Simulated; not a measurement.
# TiCo3: a trial structure relaxed

Where does TiCo3 go from the start given, structure reported for this formula (Pm-3m, No. 221)?

Computed with an electronic-structure code (DFT r2SCAN, scalar-relativistic, plane waves, PAW, unless a step's input says otherwise).

## 1. The starting structure

The structure is cubic, space group Pm-3m (No. 221). The conventional cell has a = 3.614 Å, b = 3.614 Å, c = 3.614 Å, α = 90.00°, β = 90.00°, γ = 90.00°. Around Ti (site symmetry m-3m) lie 12 Co at 2.56 Å. Co (site symmetry 4/mmm) is surrounded by 4 Ti at 2.56 Å and 8 Co at 2.56 Å.

Structure file:

```xyz
4
Lattice="3.6140 0.0000 0.0000 0.0000 3.6140 0.0000 0.0000 0.0000 3.6140" Properties=species:S:1:pos:R:3 pbc="T T T"
Ti    0.0000    0.0000    0.0000
Co    0.0000    1.8070    1.8070
Co    1.8070    0.0000    1.8070
Co    1.8070    1.8070    0.0000
```

## 2. Quick check of gap, pressure and forces

File input.yaml:

```yaml
crystal:
  lattice:
    - [3.614, 0.0, 0.0]
    - [0.0, 3.614, 0.0]
    - [0.0, 0.0, 3.614]
  atoms:
    - { symbol: Ti, position: [0.0, 0.0, 0.0] }
    - { symbol: Co, position: [0.0, 0.5, 0.5], spin: 3.0 }
    - { symbol: Co, position: [0.5, 0.0, 0.5], spin: 3.0 }
    - { symbol: Co, position: [0.5, 0.5, 0.0], spin: 3.0 }
basis:
  ecutwfc: 500
kpoints:
  mp_grid: { grid: [6, 6, 6] }
hamiltonian:
  xc: r2scan
scf:
  occupations: { method: gaussian, width: 0.1 }
  lower_state_search: "off"
output:
  forces: true
  stress: true
  eigenvalues: true
  populations: true
magnetization:
  spin_polarized: true
```

Run with:

```bash
dft run input.yaml --threads 1 --pin off --max-ram 3072MiB --backend cpu --events-out ev --progress --plain --runs-dir out
```

What it wrote, cut to the lines that bear on the results:

```text
[...]
this state was not tested for a lower state beside it, because the mixer in use, unlike msr1, does not test its closes by its own steps (another_mixer; see scf.mixing.algorithm and scf.lower_state_search)
SCF converged after 20 iterations
Magnetization: 2.7407 μB (32.8704 up, 30.1296 down)
Absolute magnetization: 5.3556 μB (∫|ρ↑−ρ↓|, with the PAW one-centre terms)
Spin contamination: 0.5408 ħ² per cell (⟨S²⟩ above its minimum at these occupations)
Per-site moments (μB) at R_I (Å): [(-0.6927614925808185, 1.0541371117233753), (1.3285872975141504, 1.0541371117233753), (1.328587297514152, 1.0541371117233753), (1.3285872975141524, 1.0541371117233753)]
Free energy (F): -17899.694309 eV
[...]
E sigma→0 (E₀):  -17899.686175 eV
Entropy (-TS):   -0.016268 eV (-4.067 meV/atom)
Fermi energy:    17.939161 eV
[...]
--- Forces (eV/Å), atoms counted from 1 ---
  atom   1  Ti    -0.00000000    -0.00000000    -0.00000000
  atom   2  Co     0.00000000     0.00000000     0.00000000
  atom   3  Co     0.00000000    -0.00000000     0.00000000
  atom   4  Co     0.00000000    -0.00000000     0.00000000
[...]
--- Stress (GPa, compression-positive) ---
       -4.683913      -0.000000      -0.000000
        0.000000      -4.683913       0.000000
        0.000000       0.000000      -4.683913
  P = ⅓ Tr σ = -4.6839 GPa (-46.839 kbar)
--- Band table (eV; the first three rows and the last of 40) ---
[...]
--- Löwdin populations: 4 sites ---
  site symbol       q [e]    m [muB]
     0     Ti     11.8684    -0.9802
     1     Co     16.7694     1.3349
     2     Co     16.7694     1.3349
     3     Co     16.7694     1.3349
  spilling = 0.013071 (of n_electrons = 63.000000)
```

It took 14 s on 1 thread of Intel Xeon 6975P-C (Granite Rapids), shared host; peak memory 0.5 GiB.

Site by site:

```csv
atom,moment in the atom's sphere (μB),Löwdin electrons
Ti1,-0.69,11.87
Co2,1.33,16.77
Co3,1.33,16.77
Co4,1.33,16.77
```

The Löwdin counts miss 0.82 of the 63 electrons, which the atomic orbitals do not span, so they are no charges.

From the probe: pressure -4.7 GPa, largest force 0.00 eV/Å, gap on this mesh none (metal). Stress or forces are large, so a loose relaxation on a coarse mesh comes first.

## 3. A loose first relaxation

File input.yaml:

```yaml
crystal:
  lattice:
    - [3.614, 0.0, 0.0]
    - [0.0, 3.614, 0.0]
    - [0.0, 0.0, 3.614]
  atoms:
    - { symbol: Ti, position: [0.0, 0.0, 0.0], spin: -0.76 }
    - { symbol: Co, position: [0.0, 0.5, 0.5], spin: 1.46 }
    - { symbol: Co, position: [0.5, 0.0, 0.5], spin: 1.46 }
    - { symbol: Co, position: [0.5, 0.5, 0.0], spin: 1.46 }
basis:
  ecutwfc: 500
kpoints:
  mp_grid: { grid: [6, 6, 6] }
hamiltonian:
  xc: r2scan
scf:
  occupations: { method: gaussian, width: 0.1 }
  lower_state_search: "off"
output:
  forces: true
  stress: true
  eigenvalues: true
  populations: true
magnetization:
  spin_polarized: true
relax:
  adjacent_minimum: "off"
  f_tol: 0.04
  max_steps: 70
  cell: { stress_tol: 0.4 }
```

Run with:

```bash
dft run input.yaml --threads 1 --pin off --max-ram 3072MiB --backend cpu --events-out ev --progress --plain --runs-dir out
```

What it wrote:

```text
Warning: RAYON_NUM_THREADS=1 ignored (pool sized by the plan → 1); use --threads N
Engine: dft, x86_64-unknown-linux-gnu
Pseudopotentials: kind: paw
Pseudopotential: Ti, paw, valence charge 12, recommended cutoff 500 eV (meta_gga), Ti.paw
Pseudopotential: Co, paw, valence charge 17, recommended cutoff 500 eV (meta_gga), Co.paw
Functional definition: r2SCAN
  parameter k0 = 0.174
  parameter k1 = 0.065
  parameter a1 = 4.9479
  exchange = r2scan_x(k0 = k0, k1 = k1, a1 = a1)
  correlation = r2scan_c
Crystal: 4 atoms, lattice volume = 47.202 Å³
Basis set: ecut = 500 eV, 1213 PW (Γ), exchange–correlation on 108×108×108 points (64 copies of the dense FFT grid, shifted against one another)
Bands: 41, of which v1, the nominal top of the filled ones, is band 32 counted from 1 (31 counted from 0)
Symmetry: 48 space group operations
Space group: Pm-3m (ITA 221), of the structure as read, at distance tolerance 3.6e-5 Å
Magnetic group: BNS 221.92 (UNI 1594), of the structure as read, at distance tolerance 3.6e-5 Å
k-points: 20 of 216
Non-local potential: Ti, projectors of the file, l = 0: 3, l = 1: 2, l = 2: 3, l = 3: 1
Non-local potential: Co, projectors of the file, l = 0: 3, l = 1: 2, l = 2: 3, l = 3: 1
PAW form: soft (Blöchl's): semilocal exchange-correlation on the pseudo side does not see the compensation charge
PAW frozen core: Ti, regenerated for the run's functional (the file was generated under x = pbe(κ = 0.804, μ = 0.2195149727645171), c = pbe(β = 0.06672455060314922))
PAW frozen core: Co, regenerated for the run's functional (the file was generated under x = pbe(κ = 0.804, μ = 0.2195149727645171), c = pbe(β = 0.06672455060314922))
PAW one-centre angular grid: Ti, 590 points (default); XC on 160 Gauss nodes
PAW one-centre angular grid: Co, 590 points (default); XC on 160 Gauss nodes
Initial density: superposition of atomic densities (chi_scale 0.1, normalization cell)
Starting moments: Σ|m| = 5.14 μB on 4 of 4 sites
Initial wavefunctions: pseudopotential atomic-orbital guess
Functional: x = r2scan, c = r2scan; τ floored in thin density (d = 2e-4 eV/Å³)
SCF iter   1: F=-17894.276373 eV  HF=-17900.015514 eV  |F-HF|=5.74e0  |Δ(HF+E_count)|=         —  Δρ=7.84e-2 (↑3.06e-2 ↓7.84e-2)  dr2=7.03e0  dr2_τ=1.40e-1  dr2_m=3.87e-1  M=2.741 μB ∫|m|=3.826 μB  β_m=0.30  ethr=3.10e-3  ⟨swp⟩=5.5  Hψ=5224  notcnv=0
preconditioner: auto → Kerker (q_TF=auto, 2.863 Å⁻¹)  [metal: Δε(μ)=0.031 eV  Ē_g=11.219 eV  σ=0.100 eV  W_gap=0.17  n_scr=18 (ndim 8)  ℏωp=32.9 eV  f_vac=0.000  D(μ)=3.58/eV (n_scr^D=32)]
spin=Collinear: Kerker preconditioning applied to the charge; magnetization (m = ρ↑ − ρ↓) channel mixes plain (no charge-response kernel on spin).
SCF iter   2: F=-17899.002310 eV  HF=-17899.506879 eV  |F-HF|=5.05e-1  |Δ(HF+E_count)|=   5.09e-1  Δρ=3.59e-2 (↑2.36e-2 ↓3.59e-2)  dr2=1.02e0  dr2_τ=1.38e-2  dr2_m=9.68e-2  M=2.767 μB ∫|m|=4.239 μB  β_m=0.30  ethr=3.10e-3  ⟨swp⟩=3.7  Hψ=3291  notcnv=0  defer=62  κ⁻¹=1.0e0(r=1)
SCF iter   3: F=-17899.346234 eV  HF=-17899.475216 eV  |F-HF|=1.29e-1  |Δ(HF+E_count)|=   3.17e-2  Δρ=2.15e-2 (↑1.15e-2 ↓2.15e-2)  dr2=4.16e-1  dr2_τ=8.15e-3  dr2_m=5.08e-2  M=2.741 μB ∫|m|=4.349 μB  β_m=0.30  ethr=1.63e-3  ⟨swp⟩=2.6  Hψ=2621  notcnv=0  defer=62  κ⁻¹=5.3e-2(r=2)
SCF iter   4: F=-17899.559262 eV  HF=-17899.515668 eV  |F-HF|=4.36e-2  |Δ(HF+E_count)|=   4.05e-2  Δρ=1.65e-2 (↑9.66e-3 ↓1.65e-2)  dr2=9.74e-2  dr2_τ=5.31e-3  dr2_m=4.39e-2  M=2.741 μB ∫|m|=4.582 μB  β_m=1.00  ethr=6.60e-4  ⟨swp⟩=2.4  Hψ=2855  notcnv=0  defer=62  κ⁻¹=4.1e-4(r=3)
SCF iter   5: F=-17899.272420 eV  HF=-17899.655207 eV  |F-HF|=3.83e-1  |Δ(HF+E_count)|=   1.40e-1  Δρ=1.65e-2 (↑1.65e-2 ↓1.44e-2)  dr2=4.65e-1  dr2_τ=3.35e-3  dr2_m=1.03e-2  M=2.741 μB ∫|m|=4.695 μB  β_m=0.30  ethr=1.55e-4  ⟨swp⟩=2.6  Hψ=3106  notcnv=0  defer=62  κ⁻¹=5.6e-5(r=4)
SCF iter   6: F=-17899.665251 eV  HF=-17899.634146 eV  |F-HF|=3.11e-2  |Δ(HF+E_count)|=   2.11e-2  Δρ=7.27e-3 (↑7.27e-3 ↓7.27e-3)  dr2=1.86e-3  dr2_τ=2.40e-3  dr2_m=2.18e-2  M=2.741 μB ∫|m|=4.867 μB  β_m=1.00  ethr=1.55e-4  ⟨swp⟩=2.2  Hψ=3026  notcnv=0  defer=62  κ⁻¹=1.0e-5(r=5)
SCF iter   7: F=-17899.672919 eV  HF=-17899.648051 eV  |F-HF|=2.49e-2  |Δ(HF+E_count)|=   1.39e-2  Δρ=3.87e-3 (↑3.87e-3 ↓2.66e-3)  dr2=5.06e-3  dr2_τ=9.70e-5  dr2_m=3.82e-3  M=2.741 μB ∫|m|=4.978 μB  β_m=1.00  ethr=2.95e-6  ⟨swp⟩=2.3  Hψ=3133  notcnv=0  defer=62  κ⁻¹=1.8e-6(r=6)
SCF iter   8: F=-17899.681881 eV  HF=-17899.660730 eV  |F-HF|=2.12e-2  |Δ(HF+E_count)|=   1.27e-2  Δρ=2.90e-3 (↑2.90e-3 ↓1.78e-3)  dr2=1.03e-3  dr2_τ=4.45e-5  dr2_m=2.21e-3  M=2.741 μB ∫|m|=5.059 μB  β_m=1.20  ethr=2.95e-6  ⟨swp⟩=2.2  Hψ=2603  notcnv=0  defer=62
Mixer restart at iter 8: flushing history
spin-set hold released at iteration 8 (site moments contracting): the magnetisation degrees of freedom join the quasi-Newton model from the next iteration; the mixer history was flushed
SCF iter   9: F=-17899.685930 eV  HF=-17899.669386 eV  |F-HF|=1.65e-2  |Δ(HF+E_count)|=   8.66e-3  Δρ=2.37e-3 (↑7.06e-4 ↓2.37e-3)  dr2=1.18e-3  dr2_τ=2.64e-5  dr2_m=9.09e-4  M=2.741 μB ∫|m|=5.129 μB  β_m=1.20  ethr=1.63e-6  ⟨swp⟩=2.1  Hψ=2413  notcnv=0  defer=62  κ⁻¹=1.0e0(r=1)
SCF iter  10: F=-17899.688048 eV  HF=-17899.674152 eV  |F-HF|=1.39e-2  |Δ(HF+E_count)|=   4.77e-3  Δρ=1.62e-3 (↑8.31e-4 ↓1.62e-3)  dr2=3.91e-4  dr2_τ=1.10e-5  dr2_m=5.02e-4  M=2.741 μB ∫|m|=5.156 μB  β_m=1.20  ethr=1.63e-6  ⟨swp⟩=1.8  Hψ=2098  notcnv=0  defer=62  κ⁻¹=3.5e-2(r=2)
SCF iter  11: F=-17899.691614 eV  HF=-17899.686475 eV  |F-HF|=5.14e-3  |Δ(HF+E_count)|=   1.23e-2  Δρ=1.16e-3 (↑6.26e-4 ↓1.16e-3)  dr2=4.51e-4  dr2_τ=5.17e-6  dr2_m=1.43e-4  M=2.741 μB ∫|m|=5.237 μB  β_m=1.20  ethr=6.20e-7  ⟨swp⟩=2.2  Hψ=3045  notcnv=0  defer=62  κ⁻¹=2.3e-3(r=3)
SCF iter  12: F=-17899.693585 eV  HF=-17899.692744 eV  |F-HF|=8.41e-4  |Δ(HF+E_count)|=   6.27e-3  Δρ=7.51e-4 (↑5.36e-4 ↓7.51e-4)  dr2=2.70e-4  dr2_τ=3.33e-6  dr2_m=2.24e-5  M=2.741 μB ∫|m|=5.305 μB  β_m=1.20  ethr=6.20e-7  ⟨swp⟩=2.1  Hψ=3123  notcnv=0  defer=62  κ⁻¹=1.7e-3(r=4)
SCF iter  13: F=-17899.693888 eV  HF=-17899.692367 eV  |F-HF|=1.52e-3  |Δ(HF+E_count)|=   3.77e-4  Δρ=4.35e-4 (↑1.62e-4 ↓4.35e-4)  dr2=7.70e-5  dr2_τ=8.52e-7  dr2_m=1.61e-5  M=2.741 μB ∫|m|=5.405 μB  β_m=1.20  ethr=4.28e-7  ⟨swp⟩=2.8  Hψ=3320  notcnv=0  defer=62  κ⁻¹=2.0e-4(r=5)
SCF iter  14: F=-17899.694283 eV  HF=-17899.694235 eV  |F-HF|=4.76e-5  |Δ(HF+E_count)|=   1.87e-3  Δρ=1.53e-4 (↑1.05e-4 ↓1.53e-4)  dr2=1.77e-5  dr2_τ=2.41e-7  dr2_m=5.46e-7  M=2.741 μB ∫|m|=5.364 μB  β_m=1.20  ethr=1.22e-7  ⟨swp⟩=2.5  Hψ=2985  notcnv=0  defer=62  κ⁻¹=1.5e-4(r=6)
SCF iter  15: F=-17899.694293 eV  HF=-17899.694278 eV  |F-HF|=1.58e-5  |Δ(HF+E_count)|=   4.26e-5  Δρ=9.03e-5 (↑7.80e-5 ↓9.03e-5)  dr2=5.74e-6  dr2_τ=1.05e-7  dr2_m=6.43e-8  M=2.741 μB ∫|m|=5.351 μB  β_m=1.20  ethr=2.81e-8  ⟨swp⟩=2.0  Hψ=2866  notcnv=0  defer=62  κ⁻¹=1.4e-4(r=7)
SCF iter  16: F=-17899.694290 eV  HF=-17899.694247 eV  |F-HF|=4.34e-5  |Δ(HF+E_count)|=   3.08e-5  Δρ=5.73e-5 (↑4.58e-5 ↓5.73e-5)  dr2=9.60e-7  dr2_τ=4.42e-8  dr2_m=2.10e-7  M=2.741 μB ∫|m|=5.346 μB  β_m=1.20  ethr=9.11e-9  ⟨swp⟩=2.0  Hψ=2587  notcnv=0  defer=62  κ⁻¹=3.3e-5(r=8)
SCF iter  17: F=-17899.694307 eV  HF=-17899.694300 eV  |F-HF|=6.60e-6  |Δ(HF+E_count)|=   5.34e-5  Δρ=3.58e-5 (↑3.58e-5 ↓2.07e-5)  dr2=4.17e-7  dr2_τ=7.39e-9  dr2_m=1.31e-7  M=2.741 μB ∫|m|=5.357 μB  β_m=1.20  ethr=1.52e-9  ⟨swp⟩=3.0  Hψ=3408  notcnv=0  defer=62  κ⁻¹=3.6e-5(r=8)
SCF iter  18: F=-17899.694308 eV  HF=-17899.694308 eV  |F-HF|=2.60e-7  |Δ(HF+E_count)|=   7.77e-6  Δρ=2.63e-5 (↑1.89e-5 ↓2.63e-5)  dr2=4.70e-7  dr2_τ=5.17e-9  dr2_m=1.43e-8  M=2.741 μB ∫|m|=5.353 μB  β_m=1.20  ethr=6.63e-10  ⟨swp⟩=2.7  Hψ=2936  notcnv=0  defer=62  κ⁻¹=2.6e-5(r=8)
SCF iter  19: F=-17899.694308 eV  HF=-17899.694308 eV  |F-HF|=2.66e-7  |Δ(HF+E_count)|=   2.36e-7  Δρ=1.35e-5 (↑9.83e-6 ↓1.35e-5)  dr2=1.04e-7  dr2_τ=1.15e-9  dr2_m=2.98e-9  M=2.741 μB ∫|m|=5.352 μB  β_m=1.20  ethr=6.63e-10  ⟨swp⟩=2.1  Hψ=2389  notcnv=0  defer=62  κ⁻¹=9.1e-6(r=8)
SCF iter  20: F=-17899.694309 eV  HF=-17899.694309 eV  |F-HF|=7.71e-8  |Δ(HF+E_count)|=   4.66e-7  Δρ=6.24e-6 (↑4.80e-6 ↓6.24e-6)  dr2=1.19e-8  dr2_τ=2.90e-10  dr2_m=9.68e-10  M=2.741 μB ∫|m|=5.352 μB  ethr=1.59e-10  ⟨swp⟩=9.8  Hψ=5886  notcnv=0
SCF 1 converged in 20 iterations: F = -17899.694309 eV  dr2 = 1.19e-8
relax step   1: F+E_penalty+E_count = -17899.69430862 eV  Δ(F+E_penalty+E_count) = +0.000e0 eV  max|allowed force component| = 1.214e-28 eV/Å  Δτ_max = 0.0000 Å  P = -4.685 GPa  Ω = 47.202 Å³  (20 SCF iters, dr2 threshold 1.00e-7 eV, accepted)
[... 19 lines left out ...]
relax step   2: F+E_penalty+E_count = -17899.71005565 eV  Δ(F+E_penalty+E_count) = -1.575e-2 eV  max|allowed force component| = 1.328e-29 eV/Å  Δτ_max = 0.0000 Å  P = -1.532 GPa  Ω = 46.427 Å³  energy of the carried Pulay correction = +5.902e-4 eV  (10 SCF iters, dr2 threshold 4.00e-7 eV, accepted)
[... 13 lines left out ...]
relax step   3: F+E_penalty+E_count = -17899.71202928 eV  Δ(F+E_penalty+E_count) = -1.974e-3 eV  max|allowed force component| = 2.814e-28 eV/Å  Δτ_max = 0.0000 Å  P = +0.069 GPa  Ω = 46.059 Å³  energy of the carried Pulay correction = +8.733e-4 eV  (8 SCF iters, dr2 threshold 4.00e-7 eV, accepted)
[... 14 lines left out ...]
relax step   4: F+E_penalty+E_count = -17899.71116329 eV  Δ(F+E_penalty+E_count) = +8.660e-4 eV  max|allowed force component| = 1.517e-28 eV/Å  Δτ_max = 0.0000 Å  P = +0.045 GPa  Ω = 46.059 Å³  stress off target by 4.46e-2 GPa  SCF on the basis re-selected at this cell (its energy is not comparable with the rows above)  (9 SCF iters)
basis re-selected at this cell: Δ(F+E_penalty+E_count) = +8.660e-4 eV, ΔP = -0.024 GPa vs the last step (what re-selecting the basis moved, of the pressure what is left beyond the Pulay correction that the steps carried, after the strain that the cell walked since its last selection, with what the two solves' SCF thresholds leave and, on support functions, any second-order correction that the steps lacked; it is no measure of the basis error at this ecutwfc). This SCF's stress stands 4.46e-2 GPa from its target on what of the cell is left free (relax.cell.stress_tol is 4.00e-1 GPa) and its largest allowed force component is 1.52e-28 eV/Å (relax.f_tol is 4.00e-2 eV/Å): within both
SCF converged after 9 iterations
Stability not checked: this state was not tested for a lower state beside it, because the mixer in use, unlike msr1, does not test its closes by its own steps (another_mixer; see scf.mixing.algorithm and scf.lower_state_search)
Magnetization: 2.7407 μB (32.8704 up, 30.1296 down)
Absolute magnetization: 5.2022 μB (∫|ρ↑−ρ↓|, with the PAW one-centre terms)
Spin contamination: 0.4872 ħ² per cell (⟨S²⟩ above its minimum at these occupations)
Per-site moments (μB) at R_I (Å): [(-0.649611371573091, 1.0455585951312771), (1.3049987683028077, 1.0455585951312771), (1.3049987683028073, 1.0455585951312771), (1.304998768302807, 1.0455585951312771)]
Free energy (F): -17899.711163 eV
Harris-Foulkes:  -17899.711163 eV  (|F-HF|=5.35e-10)
Internal energy: -17899.694957 eV  (E = F + TS)
E sigma→0 (E₀):  -17899.703060 eV
Entropy (-TS):   -0.016207 eV (-4.052 meV/atom)
Fermi energy:    18.428727 eV
--- Per-component energies (eV) ---
  E_band       = -929.499298
  E_kinetic    = 1645.130439
  E_local      = -9525.031717  (includes V_loc(G=0)·N_el)
  E_nonlocal   = 1374.136475
  E_hartree    = 4028.214470
  E_xc         = -568.766871
  E_vxc        = -827.313724  (∫ρ·V_xc dr)
  E_paw        = -5629.773399  (= ΣΔE_a)
  E_vpaw       = -1706.626525  (= ΣTr[D̂ρ^β])
  E_aug_tail   = 0.000219  (compensation charges beyond the density's cutoff)
  E_vtau       = 53.777019  (kinetic-family band-sum trace: ∫τ·v_τ [+ j·A + Jᵃ·Aᵃ] dr)
  E_ewald      = -9222.465499
  E_core_change = -1.139076  (= ΣΔE_core)
  E_smearing   = -0.016207  (= −TS)
  E_closure    = -0.000000  (closes the sum)
  Σ components = -17899.711163   (vs F -17899.711163, Δ=0.00e0)
--- Forces (eV/Å), atoms counted from 1 ---
  atom   1  Ti    -0.00000000     0.00000000    -0.00000000
  atom   2  Co    -0.00000000    -0.00000000     0.00000000
  atom   3  Co     0.00000000    -0.00000000     0.00000000
  atom   4  Co     0.00000000     0.00000000    -0.00000000
  max |Σ_I F_I| component: 2.17e-28 eV/Å
--- Stress (GPa, compression-positive) ---
        0.044553      -0.000000      -0.000000
       -0.000000       0.044553      -0.000000
       -0.000000      -0.000000       0.044553
  P = ⅓ Tr σ = 0.0446 GPa (0.446 kbar)
--- Band table (eV; the first three rows and the last of 40) ---
  k-point 0 ↑: bands = ["-81.2837", "-81.2423", "-81.2423", "-43.1862", "-43.1862", "-43.1862", "-43.0368", "-43.0368", "-43.0368", "-42.9989", "-42.9989", "-42.9989", "-40.3263", "-15.5340", "-15.5340", "-15.5340", "9.6970", "13.0740", "13.0740", "13.2582", "13.9105", "13.9105", "13.9105", "16.0255", "16.0255", "16.0255", "16.6933", "16.6933", "17.1316", "17.7057", "17.7057", "17.7057", "20.3753", "20.3753", "21.3787", "21.3787", "21.3787", "21.7864", "21.7864", "21.7864", "29.5511"]
[... 3 lines left out ...]
--- Relaxed structure (3 steps of the walk, 3 accepted, 1 SCFs on fresh bases) ---
  F+E_penalty+E_count = -17899.71116329 eV   max|allowed force component| = 1.517e-28 eV/Å   (the final SCF, on the basis selected at the relaxed cell)
  cell:  # Å, volume = 46.0594 Å³
    - [3.5845894436131207, -7.422854993992471e-35, -1.925929944387236e-34]
    - [-2.0262387956574042e-34, 3.5845894436131207, 0.0]
    - [6.419766481290786e-35, 0.0, 3.5845894436131207]
  atoms:
    - { symbol: Ti, position: [-4.16334468467434e-36, -6.591962417162423e-37, -4.857235465484573e-37] }
    - { symbol: Co, position: [3.6082320600686665e-36, 0.49999999999999994, 0.49999999999999994] }
    - { symbol: Co, position: [0.49999999999999994, 4.510290074537093e-37, 0.49999999999999994] }
    - { symbol: Co, position: [0.49999999999999994, 0.49999999999999994, 9.020580150159702e-37] }
--- Löwdin populations: 4 sites ---
  site symbol       q [e]    m [muB]
     0     Ti     11.8772    -0.9204
     1     Co     16.7701     1.3103
     2     Co     16.7701     1.3103
     3     Co     16.7701     1.3103
  spilling = 0.012896 (of n_electrons = 63.000000)
```

Run time: 34 s. Hardware: 1 thread of Intel Xeon 6975P-C (Granite Rapids), shared host; peak memory 0.52 GiB.

The steps of the relaxation:

| step | E - E(step 1) (eV/cell) | largest force component (eV/Å) | pressure (GPa) | volume (Å³) |
| --- | --- | --- | --- | --- |
| 1 | 0.0000 | 0.0000 | -4.69 | 47.20 |
| 2 | -0.0157 | 0.0000 | -1.53 | 46.43 |
| 3 | -0.0177 | 0.0000 | 0.07 | 46.06 |
| 4 | -0.0169 | 0.0000 | 0.04 | 46.06 |

Step 1 is the start. Step 4 repeats the geometry before it on a plane-wave basis chosen anew for that cell, so its energy need not be comparable with the rows above.

|  | before | after | change |
| --- | --- | --- | --- |
| a (Å) | 3.614 | 3.585 | -0.8 % |
| b (Å) | 3.614 | 3.585 | -0.8 % |
| c (Å) | 3.614 | 3.585 | -0.8 % |
| volume (Å³/atom) | 11.80 | 11.51 | -2.4 % |
| shortest distance (Å) | 2.555 | 2.535 | -0.8 % |
| space group (0.01 Å) | Pm-3m | Pm-3m | same |

Forces and stress were held to the start's 48 operations: a distortion of lower symmetry was not tested.

By site:

```csv
atom,moment in the atom's sphere (μB),Löwdin electrons
Ti1,-0.65,11.88
Co2,1.30,16.77
Co3,1.30,16.77
Co4,1.30,16.77
```

The Löwdin counts miss 0.81 of the 63 electrons, which the atomic orbitals do not span, so they are no charges.

(Continued in part 2 of 2.)
